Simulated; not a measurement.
# BN: field gradients as cell or settings change

Aim: follow the field gradients at the nuclei of BN through further changes. The cell is an entry of the Crystallography Open Database (COD). Its positions were relaxed in an earlier run. Planned: z stretched by -3 %, ions relaxed; z stretched by -2 %, ions relaxed; z stretched by -1 %, ions relaxed; z stretched by +1 %, ions relaxed.

Program: an electronic-structure code. Level of theory: DFT, PBE, plane-wave PAW, default files, scalar-relativistic, frozen cores. These are calculated values, not measurements.

## 1. The system as given

It takes space group P6_3/mmc (No. 194, hexagonal). Conventional cell: a = 2.540 Å, b = 2.540 Å, c = 6.598 Å, α = 90.00°, β = 90.00°, γ = 120.00°. B (site symmetry -6m2) is surrounded by 3 N at 1.47 Å. N (site symmetry -6m2) has 3 B at 1.47 Å as nearest neighbours.

Structure file:

```xyz
4
Lattice="2.5400 0.0000 0.0000 -1.2700 2.1997 0.0000 0.0000 0.0000 6.5980" Properties=species:S:1:pos:R:3 pbc="T T T"
B     0.0000    1.4665    1.6495
B     1.2700    0.7332    4.9485
N     0.0000    1.4665    4.9485
N     1.2700    0.7332    1.6495
```

The earlier run gave: gap on the mesh 4.21 eV, largest force 0.000 eV/Å, pressure -6.4 GPa.

The printed gradients, by site:

| site | atoms | first shell | V_zz (10²¹ V/m²) | η | C_Q (MHz) |
| --- | --- | --- | --- | --- | --- |
| B | 1, 2 | 3 N at 1.47 Å | 2.84 | 0.00 | 2.79 (¹¹B) |
| N | 3, 4 | 3 B at 1.47 Å | -0.87 | 0.00 | -0.431 (¹⁴N) |

Conventions: |V_zz| ≥ |V_yy| ≥ |V_xx|, η = (V_xx − V_yy)/V_zz, C_Q = eQV_zz/h. Nuclear quadrupole moments: year-2017 set (Pyykkö).

## 2. Z stretched by -3 %, ions relaxed

input.yaml

```yaml
crystal:
  lattice:
    - [2.54, 0.0, 0.0]
    - [-1.27, 2.1997045256, 0.0]
    - [0.0, 0.0, 6.40006]
  atoms:
    - { symbol: B, position: [0.3333333333, 0.6666666667, 0.25] }
    - { symbol: B, position: [0.6666666667, 0.3333333333, 0.75] }
    - { symbol: "N", position: [0.3333333333, 0.6666666667, 0.75] }
    - { symbol: "N", position: [0.6666666667, 0.3333333333, 0.25] }
kpoints:
  mp_grid: { grid: [13, 13, 5] }
scf:
  occupations: { method: fermi_dirac, width: 0.02 }
hamiltonian:
  xc: pbe
  pseudopotentials: { kind: paw, frozen_core: stored }
output:
  forces: true
  stress: true
  populations: true
  efg: { quadrupole_moments_barn: { B: 0.04059, "N": 0.02044 } }
  write_density: true
  write_potential: true
  elf: true
  volumetric_format: npy
relax:
  f_tol: 0.02
  max_steps: 60
```

Started as:

```console
$ dft run input.yaml --threads 1 --pin off --max-ram 3072MiB --backend cpu --events-out ev --progress --plain --runs-dir out
```

Output, cut to the lines that bear on the results:

```text
Warning: output.stress: scf.convergence.dr2_threshold = 1e-7 eV (the SCF's general default) is looser than the 4e-10 eV advised for a printed stress (1e-10 eV for each atom of the cell: 4). What an SCF threshold leaves in a stress goes as its square root, and in the free energy as the [...]
Warning: RAYON_NUM_THREADS=1 ignored (pool sized by the plan → 1); use --threads N
[...]
Pseudopotentials: kind: paw
Pseudopotential: B, paw, valence charge 3, recommended cutoff 420 eV (normal), B.paw
Pseudopotential: N, paw, valence charge 5, recommended cutoff 420 eV (normal), N.paw
Functional definition: PBE
[...]
Crystal: 4 atoms, lattice volume = 35.759 Å³
Basis set: ecut = 420 eV, 723 PW (Γ), exchange–correlation on 36×36×90 points (8 copies of the dense FFT grid, shifted against one another)
Bands: 12, of which v1, the nominal top of the filled ones, is band 8 counted from 1 (7 counted from 0)
Symmetry: 24 space group operations
Space group: P63/mmc (ITA 194), of the structure as read, at distance tolerance 3.3e-5 Å
k-points: 63 of 845
[...]
SCF iter   1: F=—  HF=-1084.751033 eV  |F-HF|=—  |Δ(HF+E_count)|=         —  Δρ=1.51e-3  dr2=2.01e-4  ethr=1.77e-3  ⟨swp⟩=6.2  Hψ=4675  notcnv=0
[...]
SCF iter   6: F=-1084.752373 eV  HF=-1084.752373 eV  |F-HF|=5.44e-10  |Δ(HF+E_count)|=   2.57e-8  Δρ=1.18e-6  dr2=2.91e-10  ethr=8.89e-11  ⟨swp⟩=5.0  Hψ=4119  notcnv=0
[...]
relax step   1: F+E_penalty+E_count = -1084.75237288 eV  Δ(F+E_penalty+E_count) = +0.000e0 eV  max|allowed force component| = 5.725e-16 eV/Å  Δτ_max = 0.0000 Å  (6 SCF iters, accepted)
NSCF: frozen V_eff on 63 k-points
[...]
--- Stress (GPa, compression-positive) ---
      -11.433409      -0.000000       0.000000
       -0.000000     -11.433409       0.000000
        0.000000       0.000000       4.242241
  P = ⅓ Tr σ = -6.2082 GPa (-62.082 kbar)
--- PAW observables at the nuclei: V_zz in 10²¹ V/m², potentials from the cell's mean, atoms counted from 1 ---
  atom   1  B  V_zz =    +2.854738   η = 0.0000   by run symmetry: allowed   C_q = +2.8018 MHz
            electrostatic potential = -322.069689 V   contact ρ = none
  atom   2  B  V_zz =    +2.854738   η = 0.0000   by run symmetry: allowed   C_q = +2.8018 MHz
            electrostatic potential = -322.069689 V   contact ρ = none
  atom   3  N  V_zz =    -0.929739   η = 0.0000   by run symmetry: allowed   C_q = -0.4595 MHz
            electrostatic potential = -512.107398 V   contact ρ = none
  atom   4  N  V_zz =    -0.929739   η = 0.0000   by run symmetry: allowed   C_q = -0.4595 MHz
            electrostatic potential = -512.107398 V   contact ρ = none
--- Band table (eV; the first three rows and the last of 63) ---
  k-point 0: bands = ["-12.7083", "-12.3158", "-1.2945", "1.2644", "3.5020", "3.5020", "3.5600", "3.5600", "10.3728", "15.4217", "16.0795", "16.0795"]
[...]
--- Relaxed structure (1 steps of the walk, 1 accepted, 0 SCFs on fresh bases) ---
  F+E_penalty+E_count = -1084.75237288 eV   max|allowed force component| = 5.725e-16 eV/Å
  atoms:
    - { symbol: B, position: [0.3333333333333333, 0.6666666666666666, 0.25] }
    - { symbol: B, position: [0.6666666666666666, 0.3333333333333333, 0.7500000000000001] }
    - { symbol: N, position: [0.3333333333333333, 0.6666666666666666, 0.7500000000000001] }
    - { symbol: N, position: [0.6666666666666666, 0.3333333333333333, 0.25] }
--- Löwdin populations: 4 sites ---
  site symbol       q [e]
     0      B      2.6050
     1      B      2.6050
     2      N      5.3399
     3      N      5.3399
  spilling = 0.006881 (of n_electrons = 16.000000)
```

It took 12 s on 1 thread of Intel Xeon at 2.50GHz (Skylake/Cascade Lake), shared host; peak memory 0.35 GiB.

No atom moved: the forces were under the tolerance from the start.

State: gap on the mesh 4.18 eV, largest force 0.000 eV/Å, pressure -6.2 GPa.

Site by site (atoms counted from 1):

| site | atoms | first shell | V_zz (10²¹ V/m²) | η | C_Q (MHz) |
| --- | --- | --- | --- | --- | --- |
| B | 1, 2 | 3 N at 1.47 Å | 2.85 | 0.00 | 2.80 (¹¹B) |
| N | 3, 4 | 3 B at 1.47 Å | -0.93 | 0.00 | -0.460 (¹⁴N) |

Direction of the V_zz axis (Cartesian unit vector):

```tsv
site	atom	x	y	z
B	1	0.00	0.00	1.00
N	3	0.00	0.00	1.00
```

Density in a lattice plane of the grid's cell (edges 2.54 and 6.40 Å, at 0.333 of the third edge), which holds B and N.

Ten even steps from '0' (0.03 e/Å³) to '9' (3.62 e/Å³):
```
0000000000
0000000000
0000000000
1222211111
2222221012
1222211111
0000000000
0000000000
0000000000
0000000000
0000000000
0000000000
0000123321
1111358863
2112479985
1111358863
0000123321
0000000000
0000000000
0000000000
```
Columns run along the first of these edges and rows up along the second, over one cell in 10 and 20 even steps from the bottom left corner. Atoms in the plane (fractional): B at (0.67, 0.75), N at (0.67, 0.25).

ELF in the same plane.

Ten even steps from '0' (0.01) to '9' (0.82):
```
1111100000
4444432233
7667753246
8878851037
9889850028
8888851037
7667653246
4444432233
1111100000
0000000000
1000123332
4213678876
7436899999
8547996589
9548972169
8547996589
7436899999
4213678876
1000123332
0000000000
```
Columns run along the first of these edges and rows up along the second, over one cell in 10 and 20 even steps from the bottom left corner. Atoms in the plane (fractional): B at (0.67, 0.75), N at (0.67, 0.25).

Both are smooth fields of the valence electrons: close to the nuclei they are not physical.

Maxima of ELF outside the ion cores: 0.92 on the N–B line, 0.7 Å from N.

## 3. Z stretched by -2 %, ions relaxed

Edit input.yaml of step 2 so:

```diff
@@ -4,3 +4,3 @@
     - [-1.27, 2.1997045256, 0.0]
-    - [0.0, 0.0, 6.40006]
+    - [0.0, 0.0, 6.46604]
   atoms:
@@ -22,6 +22,2 @@
   efg: { quadrupole_moments_barn: { B: 0.04059, "N": 0.02044 } }
-  write_density: true
-  write_potential: true
-  elf: true
-  volumetric_format: npy
 relax:
```

Started as:

```console
$ dft run input.yaml --threads 1 --pin off --max-ram 3072MiB --backend cpu --events-out ev --progress --plain --runs-dir out
```

Output:

```text
Warning: output.stress: scf.convergence.dr2_threshold = 1e-7 eV (the SCF's general default) is looser than the 4e-10 eV advised for a printed stress (1e-10 eV for each atom of the cell: 4). What an SCF threshold leaves in a stress goes as its square root, and in the free energy as the threshold itself, and one threshold admits the most on a small cell: of the crystals measured, under no hybrid functional and no lock of the moments, on runs that ended without the residual-converged pass, on stresses that held no estimate of that error, the worst erred by over 100 MPa in a component at 1e-7 eV an atom and by under 5 at 1e-10. Every solve of this run answers to scf.convergence.dr2_threshold, and the tensor of one is reported: a single SCF on the reported geometry and on this run's grids (its basis.xc_grid and basis.ecutrho_ratio typed), with scf.convergence.dr2_threshold at 4e-10 eV or tighter, prints it and tightens no other solve. Else set scf.convergence.dr2_threshold to 4e-10 eV or tighter. The threshold is an SCF's pass mark: one that does not reach it within its budget of iterations ends unconverged, or closes short of it on a stop that the run arms, and scf.convergence.dr2_threshold's page says what that costs each kind of run
Warning: RAYON_NUM_THREADS=1 ignored (pool sized by the plan → 1); use --threads N
Engine: dft, x86_64-unknown-linux-gnu
Pseudopotentials: kind: paw
Pseudopotential: B, paw, valence charge 3, recommended cutoff 420 eV (normal), B.paw
Pseudopotential: N, paw, valence charge 5, recommended cutoff 420 eV (normal), N.paw
Functional definition: PBE
  parameter kappa = 0.804
  parameter beta = 0.06672455060314922
  exchange = pbe_x(kappa = kappa, mu = beta*pi^2/3)
  correlation = pbe_c(beta = beta)
Crystal: 4 atoms, lattice volume = 36.127 Å³
Basis set: ecut = 420 eV, 735 PW (Γ), exchange–correlation on 36×36×90 points (8 copies of the dense FFT grid, shifted against one another)
Bands: 12, of which v1, the nominal top of the filled ones, is band 8 counted from 1 (7 counted from 0)
Symmetry: 24 space group operations
Space group: P63/mmc (ITA 194), of the structure as read, at distance tolerance 3.3e-5 Å
k-points: 63 of 845
Non-local potential: B, projectors of the file, l = 0: 2, l = 1: 2, l = 2: 1
Non-local potential: N, projectors of the file, l = 0: 2, l = 1: 2, l = 2: 1
PAW form: soft (Blöchl's): semilocal exchange-correlation on the pseudo side does not see the compensation charge
PAW one-centre angular grid: B, 110 points (default); XC on 64 Gauss nodes
PAW one-centre angular grid: N, 110 points (default); XC on 64 Gauss nodes
Initial density: superposition of atomic densities (neutral atoms: chi_scale 0, normalization atom), corrected by the library's trained network
Initial wavefunctions: pseudopotential atomic-orbital guess
Functional: x = pbe(κ = 0.804, μ = 0.2195149727645171), c = pbe(β = 0.06672455060314922)
SCF iter   1: F=—  HF=-1084.760310 eV  |F-HF|=—  |Δ(HF+E_count)|=         —  Δρ=1.56e-3  dr2=2.31e-4  ethr=1.77e-3  ⟨swp⟩=6.3  Hψ=4677  notcnv=0
preconditioner: auto → none  [insulator: Δε(μ)=4.182 eV  Ē_g=15.545 eV  σ=0.020 eV  W_gap=1.00  n_scr=4 (ndim 8)  ℏωp=24.7 eV  f_vac=0.015  D(μ)=0.00/eV (n_scr^D=0)  ε∞_Penn≈3.5]
SCF iter   2: F=—  HF=-1084.761285 eV  |F-HF|=—  |Δ(HF+E_count)|=   9.75e-4  Δρ=7.63e-4  dr2=5.25e-5  ethr=1.44e-6  ⟨swp⟩=2.1  Hψ=1955  notcnv=0
SCF iter   3: F=—  HF=-1084.761572 eV  |F-HF|=—  |Δ(HF+E_count)|=   2.87e-4  Δρ=3.43e-4  dr2=1.22e-5  ethr=3.28e-7  ⟨swp⟩=2.0  Hψ=1223  notcnv=0
iter 4 did not close the SCF: its close was put off for the readings that it lacked (scf_convergence_deferred on its scf_iter line)
SCF iter   4: F=-1084.761635 eV  HF=-1084.761635 eV  |F-HF|=1.82e-7  |Δ(HF+E_count)|=   6.28e-5  Δρ=2.05e-5  dr2=9.54e-8  ethr=7.63e-8  ⟨swp⟩=2.0  Hψ=1257  notcnv=0
iter 5 did not close the SCF: its close was put off for the readings that it lacked (scf_convergence_deferred on its scf_iter line)
SCF iter   5: F=-1084.761635 eV  HF=-1084.761635 eV  |F-HF|=3.83e-9  |Δ(HF+E_count)|=   2.13e-7  Δρ=5.68e-6  dr2=8.57e-9  ethr=5.96e-10  ⟨swp⟩=2.0  Hψ=1254  notcnv=0
SCF iter   6: F=-1084.761635 eV  HF=-1084.761635 eV  |F-HF|=7.28e-11  |Δ(HF+E_count)|=   8.14e-9  Δρ=1.06e-6  dr2=2.77e-10  ethr=5.36e-11  ⟨swp⟩=1.7  Hψ=2342  notcnv=0
SCF 1 converged in 6 iterations: F = -1084.761635 eV  dr2 = 2.77e-10
relax step   1: F+E_penalty+E_count = -1084.76163516 eV  Δ(F+E_penalty+E_count) = +0.000e0 eV  max|allowed force component| = 1.333e-15 eV/Å  Δτ_max = 0.0000 Å  (6 SCF iters, accepted)
NSCF: frozen V_eff on 63 k-points
the band table was solved once a step of the walk had ended and its energy, with any forces and stress, was formed, with the checks that follow a solve (4821 applications of the Hamiltonian). They found nothing against the state; the energy, forces and stress were not computed again (output.eigenvalues in the input reference)
SCF converged after 6 iterations
Free energy (F): -1084.761635 eV
Harris-Foulkes:  -1084.761635 eV  (|F-HF|=7.28e-11)
Internal energy: -1084.761635 eV  (E = F + TS)
E sigma→0 (E₀):  -1084.761635 eV
Fermi energy:    6.922180 eV
--- Per-component energies (eV) ---
  E_band       = -35.812199
  E_kinetic    = 362.810858
  E_local      = -658.966735  (includes V_loc(G=0)·N_el)
  E_nonlocal   = 114.784076
  E_hartree    = 209.149874
  E_xc         = -183.468819
  E_vxc        = -227.584848  (∫ρ·V_xc dr)
  E_paw        = -413.155822  (= ΣΔE_a)
  E_vpaw       = -45.155281  (= ΣTr[D̂ρ^β])
  E_aug_tail   = 0.000211  (compensation charges beyond the density's cutoff)
  E_ewald      = -515.915279
  E_smearing   = -0.000000  (= −TS)
  E_closure    = -0.000000  (closes the sum)
  Σ components = -1084.761635   (vs F -1084.761635, Δ=0.00e0)
--- Forces (eV/Å), atoms counted from 1 ---
  atom   1  B     -0.00000000    -0.00000000     0.00000000
  atom   2  B     -0.00000000     0.00000000     0.00000000
  atom   3  N      0.00000000    -0.00000000     0.00000000
  atom   4  N      0.00000000     0.00000000     0.00000000
  max |Σ_I F_I| component: 2.96e-16 eV/Å
--- Stress (GPa, compression-positive) ---
      -11.342420       0.000000       0.000000
       -0.000000     -11.342420       0.000000
        0.000000       0.000000       3.793439
  P = ⅓ Tr σ = -6.2971 GPa (-62.971 kbar)
--- PAW observables at the nuclei: V_zz in 10²¹ V/m², potentials from the cell's mean, atoms counted from 1 ---
  atom   1  B  V_zz =    +2.851569   η = 0.0000   by run symmetry: allowed   C_q = +2.7987 MHz
            electrostatic potential = -321.958381 V   contact ρ = none
  atom   2  B  V_zz =    +2.851569   η = 0.0000   by run symmetry: allowed   C_q = +2.7987 MHz
            electrostatic potential = -321.958381 V   contact ρ = none
  atom   3  N  V_zz =    -0.907835   η = 0.0000   by run symmetry: allowed   C_q = -0.4487 MHz
            electrostatic potential = -511.990100 V   contact ρ = none
  atom   4  N  V_zz =    -0.907835   η = 0.0000   by run symmetry: allowed   C_q = -0.4487 MHz
            electrostatic potential = -511.990100 V   contact ρ = none
--- Band table (eV; the first three rows and the last of 63) ---
  k-point 0: bands = ["-12.8041", "-12.4400", "-1.3547", "1.0860", "3.3936", "3.3936", "3.4459", "3.4459", "10.1926", "15.2057", "15.9766", "15.9766"]
  k-point 1: bands = ["-12.7716", "-12.4773", "-1.1644", "0.7869", "3.3993", "3.3993", "3.4410", "3.4410", "10.6798", "14.6267", "15.9915", "15.9915"]
  k-point 2: bands = ["-12.6845", "-12.5723", "-0.6367", "0.0963", "3.4124", "3.4124", "3.4280", "3.4280", "11.8968", "13.3660", "16.0304", "16.0304"]
  k-point 62: bands = ["-9.1829", "-9.1672", "-3.0034", "-2.9584", "-2.0878", "-2.0766", "4.5746", "4.7399", "9.3520", "9.4660", "16.3291", "17.1608"]
--- Relaxed structure (1 steps of the walk, 1 accepted, 0 SCFs on fresh bases) ---
  F+E_penalty+E_count = -1084.76163516 eV   max|allowed force component| = 1.333e-15 eV/Å
  atoms:
    - { symbol: B, position: [0.3333333333333333, 0.6666666666666666, 0.24999999999999997] }
    - { symbol: B, position: [0.6666666666666666, 0.3333333333333333, 0.75] }
    - { symbol: N, position: [0.3333333333333333, 0.6666666666666666, 0.75] }
    - { symbol: N, position: [0.6666666666666666, 0.3333333333333333, 0.24999999999999997] }
--- Löwdin populations: 4 sites ---
  site symbol       q [e]
     0      B      2.6044
     1      B      2.6044
     2      N      5.3401
     3      N      5.3401
  spilling = 0.006937 (of n_electrons = 16.000000)
```

It took 11 s on 1 thread of Intel Xeon at 2.50GHz (Skylake/Cascade Lake), shared host; peak memory 0.35 GiB.

No atom moved: the forces were under the tolerance from the start.

The run ends with gap on the mesh 4.19 eV, largest force 0.000 eV/Å, pressure -6.3 GPa.

Beside the values of step 2 (V_zz in 10²¹ V/m²):

```tsv
site	atoms	V_zz, step 2	V_zz, step 3	η, step 2	η, step 3
B	1, 2	2.85	2.85	0.00	0.00
N	3, 4	-0.93	-0.91	0.00	0.00
```

The sizes of the gradients above 0.15 moved by 2.4 % at N (-0.93 to -0.91). With rigid cores the core electrons don't respond to the crystal's field.

[end of part 1 of 2]
